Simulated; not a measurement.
# 192-atom supercell of wurtzite SiC, part 3 of 3

PAW. Earlier steps stand in the parts before.

## (4) Single point with r²SCAN

Contents of in.yaml:

```yaml
crystal:
  lattice:
    - [12.283482, 0.000000, 0.000000]
    - [0.000000, 16.008686, 0.000000]
    - [0.000000, 0.000000, 10.088922]
  atoms:
    - { symbol: Si, position: [0.000000, 0.111117, 0.000167] }
    - { symbol: Si, position: [0.000000, 0.111117, 0.500167] }
    - { symbol: Si, position: [0.250000, 0.111117, 0.000167] }
    - { symbol: Si, position: [0.250000, 0.111117, 0.500167] }
    # ... 188 atom lines left out here ...
kpoints:
  mp_grid: { grid: [1, 1, 1] }
hamiltonian:
  xc: r2scan
scf:
  occupations: { method: fermi_dirac, width: 0.01 }
output:
  forces: true
  eigenvalues: true
  populations: true
  eigenstates: { kpoints: [[0, 0, 0]], e_range: [-6.0, 6.0], localisation: true }
```

Run with:

```
$ dft run in.yaml --threads 8 --pin off --max-ram 118750MiB --runs-dir r --events-out ev --progress --plain --backend cuda --devices 0, --max-vram 170GiB
```

Output:

```text
Pseudopotentials: kind: paw
Functional definition: r2SCAN
  parameter k0 = 0.174
  parameter k1 = 0.065
  parameter a1 = 4.9479
  exchange = r2scan_x(k0 = k0, k1 = k1, a1 = a1)
  correlation = r2scan_c
Crystal: 192 atoms, lattice volume = 1983.910 Å³
Basis set: ecut = 500 eV, 50343 PW (Γ), exchange–correlation on 360×480×300 points (64 copies of the dense FFT grid, shifted against one another)
Bands: 576, of which v1, the nominal top of the filled ones, is band 384 counted from 1 (383 counted from 0)
Symmetry: 192 space group operations
Space group: Cmc21 (ITA 36), of the structure as read, at distance tolerance 1.3e-4 Å
k-points: 1
Non-local potential: Si, projectors of the file, l = 0: 2, l = 1: 2, l = 2: 2
Non-local potential: C, projectors of the file, l = 0: 2, l = 1: 2, l = 2: 1
PAW form: soft (Blöchl's): semilocal exchange-correlation on the pseudo side does not see the compensation charge
PAW frozen core: Si, regenerated for the run's functional (the file was generated under x = pbe(κ = 0.804, μ = 0.2195149727645171), c = pbe(β = 0.06672455060314922))
PAW frozen core: C, regenerated for the run's functional (the file was generated under x = pbe(κ = 0.804, μ = 0.2195149727645171), c = pbe(β = 0.06672455060314922))
PAW one-centre angular grid: Si, 302 points (default); XC on 160 Gauss nodes
PAW one-centre angular grid: C, 302 points (default); XC on 239 of its mesh's 2573 points in the sphere
Initial density: superposition of atomic densities (neutral atoms: chi_scale 0, normalization atom), corrected by the library's trained network
Initial wavefunctions: pseudopotential atomic-orbital guess
Functional: x = r2scan, c = r2scan; τ floored in thin density (d = 2e-4 eV/Å³)
SCF iter   1: F=—  HF=-85561.118563 eV  |F-HF|=—  |Δ(HF+E_count)|=         —  Δρ=6.17e-3  dr2=5.34e-1  dr2_τ=1.90e1  ethr=1.77e-3  ⟨swp⟩=6.0  Hψ=2586  notcnv=0  defer=63
preconditioner: auto → Resta (q_TF=auto, 2.329 Å⁻¹)  ε∞=4.3  [insulator: Δε(μ)=2.857 eV  Ē_g=12.722 eV  σ=0.010 eV  W_gap=1.00  n_scr=432 (ndim 8)  ℏωp=23.1 eV  f_vac=0.000  D(μ)=0.00/eV (n_scr^D=0)  ε∞_Penn≈4.3]
SCF iter   2: F=—  HF=-85565.513745 eV  |F-HF|=—  |Δ(HF+E_count)|=    4.40e0  Δρ=4.73e-3  dr2=2.94e-1  dr2_τ=3.86e-3  ethr=6.95e-5  ⟨swp⟩=3.0  Hψ=1055  notcnv=0  defer=187
SCF iter   3: F=—  HF=-85565.481611 eV  |F-HF|=—  |Δ(HF+E_count)|=   3.21e-2  Δρ=9.54e-4  dr2=1.83e-2  dr2_τ=1.44e-3  ethr=3.82e-5  ⟨swp⟩=2.0  Hψ=778  notcnv=0  defer=187
SCF iter   4: F=—  HF=-85565.485018 eV  |F-HF|=—  |Δ(HF+E_count)|=   3.41e-3  Δρ=1.93e-4  dr2=3.38e-4  dr2_τ=1.04e-4  ethr=2.38e-6  ⟨swp⟩=2.0  Hψ=778  notcnv=0  defer=187
SCF iter   5: F=—  HF=-85565.487033 eV  |F-HF|=—  |Δ(HF+E_count)|=   2.02e-3  Δρ=7.47e-5  dr2=7.03e-5  dr2_τ=1.97e-6  ethr=4.40e-8  ⟨swp⟩=3.0  Hψ=859  notcnv=0  defer=187
SCF iter   6: F=—  HF=-85565.484991 eV  |F-HF|=—  |Δ(HF+E_count)|=   2.04e-3  Δρ=1.38e-5  dr2=2.49e-6  dr2_τ=4.45e-8  ethr=9.15e-9  ⟨swp⟩=2.0  Hψ=677  notcnv=0  defer=187
SCF iter   7: F=-85565.484992 eV  HF=-85565.484992 eV  |F-HF|=7.04e-9  |Δ(HF+E_count)|=   1.03e-6  Δρ=2.29e-6  dr2=9.54e-8  dr2_τ=1.30e-9  ethr=1.30e-11  ⟨swp⟩=11.0  Hψ=4006  notcnv=0
SCF 1 converged in 7 iterations: F = -85565.484992 eV  dr2 = 9.54e-8
NSCF: frozen V_eff on 1 k-points
SCF converged after 7 iterations
Free energy (F): -85565.484992 eV
Harris-Foulkes:  -85565.484992 eV  (|F-HF|=7.04e-9)
Internal energy: -85565.484992 eV  (E = F + TS)
E sigma→0 (E₀):  -85565.484992 eV
Fermi energy:    10.995837 eV
--- Per-component energies (eV) ---
  E_band       = 2466.308237
  E_kinetic    = 13077.255400
  E_local      = -10036.728151  (includes V_loc(G=0)·N_el)
  E_nonlocal   = 4831.950107
  E_hartree    = 3166.750755
  E_xc         = -9735.055316
  E_vxc        = -11395.900308  (∫ρ·V_xc dr)
  E_paw        = -59548.401963  (= ΣΔE_a)
  E_vpaw       = -878.531782  (= ΣTr[D̂ρ^β])
  E_aug_tail   = 0.000786  (compensation charges beyond the density's cutoff)
  E_vtau       = 534.735970  (kinetic-family band-sum trace: ∫τ·v_τ [+ j·A + Jᵃ·Aᵃ] dr)
  E_ewald      = -27311.540764
  E_core_change = -9.715845  (= ΣΔE_core)
  E_smearing   = -0.000000  (= −TS)
  E_closure    = 0.000000  (closes the sum)
  Σ components = -85565.484992   (vs F -85565.484992, Δ=0.00e0)
--- Forces (eV/Å), atoms counted from 1 ---
  atom   1  Si    -0.00000000    -0.03244402    -0.09437472
  atom   2  Si    -0.00000000    -0.03244402    -0.09437472
  atom   3  Si    -0.00000000    -0.03244402    -0.09437472
  atom   4  Si    -0.00000000    -0.03244402    -0.09437472
  atom   5  Si    -0.00000000    -0.03244402    -0.09437472
  atom   6  Si    -0.00000000    -0.03244402    -0.09437472
  atom   7  Si    -0.00000000    -0.03244402    -0.09437472
  atom   8  Si    -0.00000000    -0.03244402    -0.09437472
  atom   9  Si    -0.00000000    -0.03244402    -0.09437472
  atom  10  Si    -0.00000000    -0.03244402    -0.09437472
  atom  11  Si    -0.00000000    -0.03244402    -0.09437472
  atom  12  Si    -0.00000000    -0.03244402    -0.09437472
  atom  13  Si    -0.00000000    -0.03244402    -0.09437472
  atom  14  Si    -0.00000000    -0.03244402    -0.09437472
  atom  15  Si    -0.00000000    -0.03244402    -0.09437472
  atom  16  Si    -0.00000000    -0.03244402    -0.09437472
  atom  17  Si    -0.00000000    -0.03244402    -0.09437472
  atom  18  Si    -0.00000000    -0.03244402    -0.09437472
  atom  19  Si    -0.00000000    -0.03244402    -0.09437472
  atom  20  Si    -0.00000000    -0.03244402    -0.09437472
  atom  21  Si    -0.00000000    -0.03244402    -0.09437472
  atom  22  Si    -0.00000000    -0.03244402    -0.09437472
  atom  23  Si    -0.00000000    -0.03244402    -0.09437472
  atom  24  Si    -0.00000000    -0.03244402    -0.09437472
  atom  25  Si    -0.00000000    -0.03244402    -0.09437472
  atom  26  Si    -0.00000000    -0.03244402    -0.09437472
  atom  27  Si    -0.00000000    -0.03244402    -0.09437472
  atom  28  Si    -0.00000000    -0.03244402    -0.09437472
  atom  29  Si    -0.00000000    -0.03244402    -0.09437472
  atom  30  Si    -0.00000000    -0.03244402    -0.09437472
  atom  31  Si    -0.00000000    -0.03244402    -0.09437472
  atom  32  Si    -0.00000000    -0.03244402    -0.09437472
  atom  33  Si    -0.00000000    -0.03244402    -0.09437472
  atom  34  Si    -0.00000000    -0.03244402    -0.09437472
  atom  35  Si    -0.00000000    -0.03244402    -0.09437472
  atom  36  Si    -0.00000000    -0.03244402    -0.09437472
  atom  37  Si    -0.00000000    -0.03244402    -0.09437472
  atom  38  Si    -0.00000000    -0.03244402    -0.09437472
  atom  39  Si    -0.00000000    -0.03244402    -0.09437472
  atom  40  Si    -0.00000000    -0.03244402    -0.09437472
  atom  41  Si    -0.00000000    -0.03244402    -0.09437472
  atom  42  Si    -0.00000000    -0.03244402    -0.09437472
  atom  43  Si    -0.00000000    -0.03244402    -0.09437472
  atom  44  Si    -0.00000000    -0.03244402    -0.09437472
  atom  45  Si    -0.00000000    -0.03244402    -0.09437472
  atom  46  Si    -0.00000000    -0.03244402    -0.09437472
  atom  47  Si    -0.00000000    -0.03244402    -0.09437472
  atom  48  Si    -0.00000000    -0.03244402    -0.09437472
  atom  49  Si    -0.00000000     0.03244402    -0.09437472
  atom  50  Si    -0.00000000     0.03244402    -0.09437472
  atom  51  Si    -0.00000000     0.03244402    -0.09437472
  atom  52  Si    -0.00000000     0.03244402    -0.09437472
  atom  53  Si    -0.00000000     0.03244402    -0.09437472
  atom  54  Si    -0.00000000     0.03244402    -0.09437472
  atom  55  Si    -0.00000000     0.03244402    -0.09437472
  atom  56  Si    -0.00000000     0.03244402    -0.09437472
  atom  57  Si    -0.00000000     0.03244402    -0.09437472
  atom  58  Si    -0.00000000     0.03244402    -0.09437472
  atom  59  Si    -0.00000000     0.03244402    -0.09437472
  atom  60  Si    -0.00000000     0.03244402    -0.09437472
  atom  61  Si    -0.00000000     0.03244402    -0.09437472
  atom  62  Si    -0.00000000     0.03244402    -0.09437472
  atom  63  Si    -0.00000000     0.03244402    -0.09437472
  atom  64  Si    -0.00000000     0.03244402    -0.09437472
  atom  65  Si    -0.00000000     0.03244402    -0.09437472
  atom  66  Si    -0.00000000     0.03244402    -0.09437472
  atom  67  Si    -0.00000000     0.03244402    -0.09437472
  atom  68  Si    -0.00000000     0.03244402    -0.09437472
  atom  69  Si    -0.00000000     0.03244402    -0.09437472
  atom  70  Si    -0.00000000     0.03244402    -0.09437472
  atom  71  Si    -0.00000000     0.03244402    -0.09437472
  atom  72  Si    -0.00000000     0.03244402    -0.09437472
  atom  73  Si    -0.00000000     0.03244402    -0.09437472
  atom  74  Si    -0.00000000     0.03244402    -0.09437472
  atom  75  Si    -0.00000000     0.03244402    -0.09437472
  atom  76  Si    -0.00000000     0.03244402    -0.09437472
  atom  77  Si    -0.00000000     0.03244402    -0.09437472
  atom  78  Si    -0.00000000     0.03244402    -0.09437472
  atom  79  Si    -0.00000000     0.03244402    -0.09437472
  atom  80  Si    -0.00000000     0.03244402    -0.09437472
  atom  81  Si    -0.00000000     0.03244402    -0.09437472
  atom  82  Si    -0.00000000     0.03244402    -0.09437472
  atom  83  Si    -0.00000000     0.03244402    -0.09437472
  atom  84  Si    -0.00000000     0.03244402    -0.09437472
  atom  85  Si    -0.00000000     0.03244402    -0.09437472
  atom  86  Si    -0.00000000     0.03244402    -0.09437472
  atom  87  Si    -0.00000000     0.03244402    -0.09437472
  atom  88  Si    -0.00000000     0.03244402    -0.09437472
  atom  89  Si    -0.00000000     0.03244402    -0.09437472
  atom  90  Si    -0.00000000     0.03244402    -0.09437472
  atom  91  Si    -0.00000000     0.03244402    -0.09437472
  atom  92  Si    -0.00000000     0.03244402    -0.09437472
  atom  93  Si    -0.00000000     0.03244402    -0.09437472
  atom  94  Si    -0.00000000     0.03244402    -0.09437472
  atom  95  Si    -0.00000000     0.03244402    -0.09437472
  atom  96  Si    -0.00000000     0.03244402    -0.09437472
  atom  97  C      0.00000000    -0.04658202     0.09438059
  atom  98  C      0.00000000    -0.04658202     0.09438059
  atom  99  C      0.00000000    -0.04658202     0.09438059
  atom 100  C      0.00000000    -0.04658202     0.09438059
  atom 101  C      0.00000000    -0.04658202     0.09438059
  atom 102  C      0.00000000    -0.04658202     0.09438059
  atom 103  C      0.00000000    -0.04658202     0.09438059
  atom 104  C      0.00000000    -0.04658202     0.09438059
  atom 105  C      0.00000000    -0.04658202     0.09438059
  atom 106  C      0.00000000    -0.04658202     0.09438059
  atom 107  C      0.00000000    -0.04658202     0.09438059
  atom 108  C      0.00000000    -0.04658202     0.09438059
  atom 109  C      0.00000000    -0.04658202     0.09438059
  atom 110  C      0.00000000    -0.04658202     0.09438059
  atom 111  C      0.00000000    -0.04658202     0.09438059
  atom 112  C      0.00000000    -0.04658202     0.09438059
  atom 113  C      0.00000000    -0.04658202     0.09438059
  atom 114  C      0.00000000    -0.04658202     0.09438059
  atom 115  C      0.00000000    -0.04658202     0.09438059
  atom 116  C      0.00000000    -0.04658202     0.09438059
  atom 117  C      0.00000000    -0.04658202     0.09438059
  atom 118  C      0.00000000    -0.04658202     0.09438059
  atom 119  C      0.00000000    -0.04658202     0.09438059
  atom 120  C      0.00000000    -0.04658202     0.09438059
  atom 121  C      0.00000000    -0.04658202     0.09438059
  atom 122  C      0.00000000    -0.04658202     0.09438059
  atom 123  C      0.00000000    -0.04658202     0.09438059
  atom 124  C      0.00000000    -0.04658202     0.09438059
  atom 125  C      0.00000000    -0.04658202     0.09438059
  atom 126  C      0.00000000    -0.04658202     0.09438059
  atom 127  C      0.00000000    -0.04658202     0.09438059
  atom 128  C      0.00000000    -0.04658202     0.09438059
  atom 129  C      0.00000000    -0.04658202     0.09438059
  atom 130  C      0.00000000    -0.04658202     0.09438059
  atom 131  C      0.00000000    -0.04658202     0.09438059
  atom 132  C      0.00000000    -0.04658202     0.09438059
  atom 133  C      0.00000000    -0.04658202     0.09438059
  atom 134  C      0.00000000    -0.04658202     0.09438059
  atom 135  C      0.00000000    -0.04658202     0.09438059
  atom 136  C      0.00000000    -0.04658202     0.09438059
  atom 137  C      0.00000000    -0.04658202     0.09438059
  atom 138  C      0.00000000    -0.04658202     0.09438059
  atom 139  C      0.00000000    -0.04658202     0.09438059
  atom 140  C      0.00000000    -0.04658202     0.09438059
  atom 141  C      0.00000000    -0.04658202     0.09438059
  atom 142  C      0.00000000    -0.04658202     0.09438059
  atom 143  C      0.00000000    -0.04658202     0.09438059
  atom 144  C      0.00000000    -0.04658202     0.09438059
  atom 145  C      0.00000000     0.04658202     0.09438059
  atom 146  C      0.00000000     0.04658202     0.09438059
  atom 147  C      0.00000000     0.04658202     0.09438059
  atom 148  C      0.00000000     0.04658202     0.09438059
  atom 149  C      0.00000000     0.04658202     0.09438059
  atom 150  C      0.00000000     0.04658202     0.09438059
  atom 151  C      0.00000000     0.04658202     0.09438059
  atom 152  C      0.00000000     0.04658202     0.09438059
  atom 153  C      0.00000000     0.04658202     0.09438059
  atom 154  C      0.00000000     0.04658202     0.09438059
  atom 155  C      0.00000000     0.04658202     0.09438059
  atom 156  C      0.00000000     0.04658202     0.09438059
  atom 157  C      0.00000000     0.04658202     0.09438059
  atom 158  C      0.00000000     0.04658202     0.09438059
  atom 159  C      0.00000000     0.04658202     0.09438059
  atom 160  C      0.00000000     0.04658202     0.09438059
  atom 161  C      0.00000000     0.04658202     0.09438059
  atom 162  C      0.00000000     0.04658202     0.09438059
  atom 163  C      0.00000000     0.04658202     0.09438059
  atom 164  C      0.00000000     0.04658202     0.09438059
  atom 165  C      0.00000000     0.04658202     0.09438059
  atom 166  C      0.00000000     0.04658202     0.09438059
  atom 167  C      0.00000000     0.04658202     0.09438059
  atom 168  C      0.00000000     0.04658202     0.09438059
  atom 169  C      0.00000000     0.04658202     0.09438059
  atom 170  C      0.00000000     0.04658202     0.09438059
  atom 171  C      0.00000000     0.04658202     0.09438059
  atom 172  C      0.00000000     0.04658202     0.09438059
  atom 173  C      0.00000000     0.04658202     0.09438059
  atom 174  C      0.00000000     0.04658202     0.09438059
  atom 175  C      0.00000000     0.04658202     0.09438059
  atom 176  C      0.00000000     0.04658202     0.09438059
  atom 177  C      0.00000000     0.04658202     0.09438059
  atom 178  C      0.00000000     0.04658202     0.09438059
  atom 179  C      0.00000000     0.04658202     0.09438059
  atom 180  C      0.00000000     0.04658202     0.09438059
  atom 181  C      0.00000000     0.04658202     0.09438059
  atom 182  C      0.00000000     0.04658202     0.09438059
  atom 183  C      0.00000000     0.04658202     0.09438059
  atom 184  C      0.00000000     0.04658202     0.09438059
  atom 185  C      0.00000000     0.04658202     0.09438059
  atom 186  C      0.00000000     0.04658202     0.09438059
  atom 187  C      0.00000000     0.04658202     0.09438059
  atom 188  C      0.00000000     0.04658202     0.09438059
  atom 189  C      0.00000000     0.04658202     0.09438059
  atom 190  C      0.00000000     0.04658202     0.09438059
  atom 191  C      0.00000000     0.04658202     0.09438059
  atom 192  C      0.00000000     0.04658202     0.09438059
  max |Σ_I F_I| component: 5.63e-4 eV/Å
--- Band table (eV) ---
  k-point 0: bands = [... 372 lower levels ..., "8.7730", "8.7819", "8.7819", "8.8114", "8.8114", "9.0352", "9.0352", "9.2646", "9.2646", "9.4154", "9.5303", "9.5592", "12.4389", "12.4389", "12.7990", "13.0689", "13.0689", "13.2651", "13.2651", "13.4071", "13.4071", "13.4909", "13.4909", "13.4909", ... 180 higher levels ...]
--- Löwdin populations: 192 sites ---
  site symbol       q [e]
     0     Si      2.8742
     1     Si      2.8742
[... 190 atoms left out ...]
  spilling = 0.010517 (of n_electrons = 768.000000)
```

Run time: 5.8 s. Hardware: 1 × NVIDIA GB200 with 8 threads of Arm Neoverse-V2, shared host; peak host memory 4.4 GiB.

At the Γ point alone the filled levels end at 9.559 eV and the empty ones begin at 12.439 eV, a spacing of 2.88 eV.

Frontier states and how far they spread:

```tsv
level (eV)	spin	filling	atoms sharing it	main element	its share	largest atom
-0.29	both	2.00	98.4	C	0.78	–
-0.29	both	2.00	98.4	C	0.78	–
-0.14	both	2.00	143.5	C	0.79	–
-0.03	both	2.00	139.8	C	0.81	–
0.00	both	2.00	139.5	C	0.81	–
2.88	both	0.00	185.5	Si	0.59	–
2.88	both	0.00	185.5	Si	0.59	–
3.24	both	0.00	183.5	Si	0.61	–
```

On these atoms r²SCAN leaves forces up to 0.11 eV/Å (on C97), as they were relaxed at another level of theory (and may have been on other k points).

## (5) What came out

The summary covers parts 1 to 3. Changes of volume or cell count from the first structure of part 1.

```
             level         time   k points  top filled to lowest empty (eV)  energy (eV/atom)  pressure (GPa)
PBEsol, relaxation    7 s (GPU)  (½, ½, ½)                             3.78         -434.3619           -0.01
             HSE06   75 s (GPU)          Γ                             3.42         -443.8849               -
            r²SCAN  5.8 s (GPU)          Γ                             2.88         -445.6536               -
```

| quantity | value |
| --- | --- |
| relaxation | 5 recorded steps, 0.02 eV gained |
| largest shift | 0.00 Å |
| relaxed cell | a = 12.283 Å, b = 16.009 Å, c = 10.089 Å, α = 90.00°, β = 90.00°, γ = 90.00° |

Relaxation gains 0.02 eV and leaves the fractional positions as they were, while the volume changes by -0.1 %. At the same k points, r²SCAN gives a spacing 0.54 eV smaller than the 3.42 eV of HSE06. Rows on different k points differ by sampling as well as by level. Measured gap of Si96C96: 3.33 eV (quoted in “Silicon carbide diodes for neutron detection”, 2020, arxiv:2009.14696). HSE06 gives 3.42 eV (+2.6 %). 3 values of this kind are on record in papers (3.02 to 3.33 eV); this one was drawn at random among those near their median. Other levels miss it by -14 % (r²SCAN). The calculated gaps hold no lattice vibrations or excitons. Exact exchange costs time: HSE06 ran about 13 times as long as r²SCAN on the same kind of device. With one k point the spacing samples only the states that fold onto it, so it can exceed the gap over the zone.
